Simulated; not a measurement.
**Al2Ru: rattled cells**

This session takes Al2Ru and sets out to compute energies and forces of randomly disturbed cells.

Computed with an electronic-structure code (DFT PBEsol, scalar-relativistic, plane waves, PAW, unless a step's input says otherwise).

1 further run of the same task is left out (set aside as unsound or not needed). Runs told in other sessions of the task aren't counted.

## Step 1: The structure to begin with

It takes space group Fddd (No. 70, orthorhombic). Conventional cell: a = 4.701 Å, b = 7.975 Å, c = 8.770 Å, α = 90.00°, β = 90.00°, γ = 90.00°. Around Al (site symmetry 2) lie 5 Ru at 2.57 to 2.72 Å and 5 Al at 2.59 to 2.73 Å. Ru (site symmetry 222) has 10 Al at 2.57 to 2.72 Å in its first shell of neighbours.

Structure file:

```cif
data_structure
_symmetry_space_group_name_H-M 'P 1'
_symmetry_Int_Tables_number 1
_cell_length_a 5.9271
_cell_length_b 4.9753
_cell_length_c 4.6289
_cell_angle_alpha 76.119
_cell_angle_beta 54.579
_cell_angle_gamma 49.303
_cell_volume 82.20
loop_
_atom_site_label
_atom_site_type_symbol
_atom_site_fract_x
_atom_site_fract_y
_atom_site_fract_z
_atom_site_occupancy
Al1 Al 0.07895 0.42105 0.07895 1
Al2 Al 0.42105 0.07895 0.42105 1
Al3 Al 0.17105 0.82895 0.17105 1
Al4 Al 0.82895 0.17105 0.82895 1
Ru1 Ru 0.75000 0.75000 0.75000 1
Ru2 Ru 0.50000 0.50000 0.50000 1
```

It goes back to an entry of the Materials Project, which need not be the stable form.

This cell was relaxed beforehand with the same method: volume 13.70 Å³/atom, gap on the mesh 0.08 eV.

## Step 2: Zero of energy

Reference values: F = -13735.3203 eV; pressure 0.00 GPa; largest force 0.002 eV/Å; gap on the mesh 0.08 eV. It was computed beforehand with the settings of the runs below.

## Step 3: Setting up rattled cells

All atoms are moved at random with no net shift, in some cells together with a random strain.

## Step 4: At rms move = 0.034 Å

input.yaml reads:

```yaml
crystal:
  lattice:
    - [0.0, 3.9876480406, 4.3850793487]
    - [2.3505690924, 0.0, 4.3850793487]
    - [2.3505690924, 3.9876480406, 0.0]
  atoms:
    - { symbol: Al, position: [0.0761710767, 0.4259282759, 0.0731528078] }
    - { symbol: Al, position: [0.4191416413, 0.0858464004, 0.4173704534] }
    - { symbol: Al, position: [0.1699634369, 0.8307263036, 0.1703002452] }
    - { symbol: Al, position: [0.829763146, 0.1696911795, 0.8328408114] }
    - { symbol: Ru, position: [0.7493604702, 0.7500665297, 0.7601440237] }
    - { symbol: Ru, position: [0.5056002289, 0.4877413109, 0.4961916585] }
basis:
  ecutwfc: 420
kpoints:
  mp_grid: { grid: [10, 10, 10] }
hamiltonian:
  xc: pbesol
scf:
  occupations: { method: gaussian, width: 0.03 }
output:
  forces: true
  stress: true
  eigenvalues: true
```

Launch:

```bash
$ dft run input.yaml --threads 2 --pin off --max-ram 5120MiB --backend cpu --events-out ev --progress --plain --runs-dir out
```

What it wrote, cut to the lines that bear on the results:

```text
Warning: RAYON_NUM_THREADS=2 ignored (pool sized by the plan → 2); use --threads N
[...]
Pseudopotentials: kind: paw
Pseudopotential: Al, paw, valence charge 3, recommended cutoff 420 eV (normal), Al.paw
Pseudopotential: Ru, paw, valence charge 16, recommended cutoff 420 eV (normal), Ru.paw
Functional definition: PBEsol
[...]
Crystal: 6 atoms, lattice volume = 82.205 Å³
Basis set: ecut = 420 eV, 1621 PW (Γ), exchange–correlation on 80×72×64 points (8 copies of the dense FFT grid, shifted against one another)
Bands: 28, of which v1, the nominal top of the filled ones, is band 22 counted from 1 (21 counted from 0)
Symmetry: 1 space group operations
Space group: P1 (ITA 1), of the structure as read, at distance tolerance 4.3e-5 Å
k-points: 504 of 1000 (time reversal used)
[...]
SCF iter   1: F=—  HF=-13735.278894 eV  |F-HF|=—  |Δ(HF+E_count)|=         —  Δρ=6.60e-3  dr2=3.83e-2  ethr=1.77e-3  ⟨swp⟩=7.2  Hψ=67603  notcnv=0  defer=2
[...]
SCF iter   6: F=-13735.272192 eV  HF=-13735.272192 eV  |F-HF|=1.15e-8  |Δ(HF+E_count)|=   2.13e-8  Δρ=8.95e-6  dr2=3.84e-8  ethr=2.27e-10  ⟨swp⟩=6.1  Hψ=59225  notcnv=0
[...]
SCF converged after 6 iterations
Free energy (F): -13735.272192 eV
[...]
E sigma→0 (E₀):  -13735.272189 eV
Entropy (-TS):   -0.000005 eV (-0.001 meV/atom)
Fermi energy:    14.161153 eV
[...]
--- Forces (eV/Å), atoms counted from 1 ---
  atom   1  Al     0.06386447     0.32768773    -0.19652400
  atom   2  Al    -0.15787621     0.11803056    -0.43484698
  atom   3  Al     0.03946638     0.19752422    -0.00058362
  atom   4  Al    -0.12577006    -0.14252031     0.09503014
  atom   5  Ru    -0.29834077    -0.60211340    -0.05894691
  atom   6  Ru     0.47859534     0.10145663     0.59578851
[...]
--- Stress (GPa, compression-positive) ---
        0.144504       0.255477      -0.449929
        0.255478       0.366416       0.616949
       -0.449929       0.616948       0.360448
  P = ⅓ Tr σ = 0.2905 GPa (2.905 kbar)
--- Band table (eV; the first three rows and the last of 504) ---
  k-point 0: bands = ["-58.3670", "-58.3529", "-28.5282", "-28.4439", "-28.4403", "-28.3980", "-28.3801", "-28.3717", "3.0649", "7.8926", "9.4301", "9.4856", "9.9779", "10.4688", "10.6564", "10.6833", "10.8610", "11.1821", "12.1165", "12.8557", "12.9366", "14.1195", "15.8105", "16.3621", [...]
[...]
```

Run time: 23 s. Hardware: 2 threads of Intel Xeon 6975P-C (Granite Rapids), shared host; peak memory 1.1 GiB.

## Step 5: At rms move = 0.363 Å

input.yaml reads:

```yaml
crystal:
  lattice:
    - [-0.03401631, 4.0042668865, 4.417199839]
    - [2.3277523743, 0.0103573317, 4.3895471853]
    - [2.3273105329, 3.9735977659, 0.0096554631]
  atoms:
    - { symbol: Al, position: [0.1031633603, 0.4519371912, 0.0402355878] }
    - { symbol: Al, position: [0.4039178408, 0.1443672197, 0.4189693222] }
    - { symbol: Al, position: [0.2415464045, 0.7234327555, 0.1603149354] }
    - { symbol: Al, position: [0.8045236092, 0.0791168896, 0.8891350357] }
    - { symbol: Ru, position: [0.786816548, 0.7849313525, 0.6993216926] }
    - { symbol: Ru, position: [0.4100322373, 0.5662145916, 0.5420234264] }
basis:
  ecutwfc: 420
kpoints:
  mp_grid: { grid: [10, 10, 10] }
hamiltonian:
  xc: pbesol
scf:
  occupations: { method: gaussian, width: 0.03 }
output:
  forces: true
  stress: true
  eigenvalues: true
```

Launch:

```bash
$ dft run input.yaml --threads 2 --pin off --max-ram 5120MiB --backend cpu --events-out ev --progress --plain --runs-dir out
```

What it wrote, cut to the lines that bear on the results:

```text
Warning: RAYON_NUM_THREADS=2 ignored (pool sized by the plan → 2); use --threads N
[...]
[... 4 set-up lines as earlier in the session ...]
[...]
Crystal: 6 atoms, lattice volume = 82.161 Å³
Basis set: ecut = 420 eV, 1619 PW (Γ), exchange–correlation on 80×72×64 points (8 copies of the dense FFT grid, shifted against one another)
Bands: 28, of which v1, the nominal top of the filled ones, is band 22 counted from 1 (21 counted from 0)
[... 2 set-up lines as earlier in the session ...]
k-points: 504 of 1000 (time reversal used)
[...]
SCF iter   1: F=—  HF=-13728.332387 eV  |F-HF|=—  |Δ(HF+E_count)|=         —  Δρ=7.96e-3  dr2=3.25e-2  ethr=1.77e-3  ⟨swp⟩=7.1  Hψ=70018  notcnv=0  defer=16
[...]
SCF iter   6: F=-13728.319513 eV  HF=-13728.319513 eV  |F-HF|=3.33e-8  |Δ(HF+E_count)|=   4.38e-7  Δρ=8.89e-6  dr2=6.97e-8  ethr=2.27e-10  ⟨swp⟩=7.6  Hψ=69606  notcnv=0
[...]
SCF converged after 6 iterations
Free energy (F): -13728.319513 eV
[...]
E sigma→0 (E₀):  -13728.319262 eV
Entropy (-TS):   -0.000503 eV (-0.084 meV/atom)
Fermi energy:    13.774989 eV
[...]
--- Forces (eV/Å), atoms counted from 1 ---
  atom   1  Al     0.82032024     0.43560603    -5.66944941
  atom   2  Al     1.68485306     0.98921296    -6.53617494
  atom   3  Al     1.00908924    -2.36271867     4.88471232
  atom   4  Al     2.00936104     1.75640239    11.70807258
  atom   5  Ru    -2.41014051    -4.47707801   -10.51957407
  atom   6  Ru    -3.11341616     3.65863544     6.13249362
[...]
--- Stress (GPa, compression-positive) ---
       39.493812      10.457079       0.075135
       10.457080      26.313916       6.479794
        0.075137       6.479791      47.484185
  P = ⅓ Tr σ = 37.7640 GPa (377.640 kbar)
--- Band table (eV; the first three rows and the last of 504) ---
[...]
```

Wall time 25 s (2 threads of Intel Xeon 6975P-C (Granite Rapids), shared host); peak memory 1.1 GiB.

## Step 6: At rms move = 0.182 Å

input.yaml reads:

```yaml
crystal:
  lattice:
    - [-0.3420173629, 4.0016038683, 4.7158024229]
    - [2.0638652074, -0.059277542, 4.5863731873]
    - [2.058526259, 3.8561278811, -0.0510431829]
  atoms:
    - { symbol: Al, position: [0.059970886, 0.396484022, 0.0839903539] }
    - { symbol: Al, position: [0.3890923054, 0.1510837983, 0.4053826043] }
    - { symbol: Al, position: [0.1735119865, 0.7894918084, 0.1964439621] }
    - { symbol: Al, position: [0.8415162894, 0.1803872019, 0.8151386992] }
    - { symbol: Ru, position: [0.773537394, 0.7505756018, 0.74040443] }
    - { symbol: Ru, position: [0.5123711388, 0.4819775676, 0.5086399504] }
basis:
  ecutwfc: 420
kpoints:
  mp_grid: { grid: [10, 10, 10] }
hamiltonian:
  xc: pbesol
scf:
  occupations: { method: gaussian, width: 0.03 }
output:
  forces: true
  stress: true
  eigenvalues: true
```

Launch:

```bash
$ dft run input.yaml --threads 2 --pin off --max-ram 5120MiB --backend cpu --events-out ev --progress --plain --runs-dir out
```

What it wrote, cut to the lines that bear on the results:

```text
Warning: RAYON_NUM_THREADS=2 ignored (pool sized by the plan → 2); use --threads N
[...]
[... 4 set-up lines as earlier in the session ...]
[...]
Crystal: 6 atoms, lattice volume = 82.355 Å³
Basis set: ecut = 420 eV, 1617 PW (Γ), exchange–correlation on 90×72×60 points (8 copies of the dense FFT grid, shifted against one another)
Bands: 28, of which v1, the nominal top of the filled ones, is band 22 counted from 1 (21 counted from 0)
[... 1 set-up line as earlier in the session ...]
Space group: P1 (ITA 1), of the structure as read, at distance tolerance 4.4e-5 Å
k-points: 504 of 1000 (time reversal used)
[...]
SCF iter   1: F=—  HF=-13733.847091 eV  |F-HF|=—  |Δ(HF+E_count)|=         —  Δρ=7.51e-3  dr2=4.76e-2  ethr=1.77e-3  ⟨swp⟩=7.1  Hψ=67785  notcnv=0
[...]
SCF iter   6: F=-13733.838112 eV  HF=-13733.838112 eV  |F-HF|=2.23e-8  |Δ(HF+E_count)|=   8.62e-8  Δρ=4.88e-6  dr2=2.99e-8  ethr=2.27e-10  ⟨swp⟩=8.0  Hψ=59053  notcnv=0
[...]
SCF converged after 6 iterations
Free energy (F): -13733.838112 eV
[...]
E sigma→0 (E₀):  -13733.837791 eV
Entropy (-TS):   -0.000641 eV (-0.107 meV/atom)
Fermi energy:    14.142508 eV
[...]
--- Forces (eV/Å), atoms counted from 1 ---
  atom   1  Al     0.95088174     0.32339849     0.19689868
  atom   2  Al    -2.21446343     0.66598309    -0.79201332
  atom   3  Al    -0.82367836    -1.00071534     0.58686721
  atom   4  Al     0.44507760     1.23690052     0.26085268
  atom   5  Ru     0.92497618    -0.67417731    -1.29506922
  atom   6  Ru     0.71720964    -0.55139743     1.04243005
[...]
--- Stress (GPa, compression-positive) ---
       18.798416      11.540788       5.425012
       11.540789       6.204278      -0.736322
        5.425012      -0.736322      -6.690684
  P = ⅓ Tr σ = 6.1040 GPa (61.040 kbar)
--- Band table (eV; the first three rows and the last of 504) ---
[...]
```

Run time: 22 s. Hardware: 2 threads of Intel Xeon 6975P-C (Granite Rapids), shared host; peak memory 1.1 GiB.

(Part 1 of 2 ends here.)
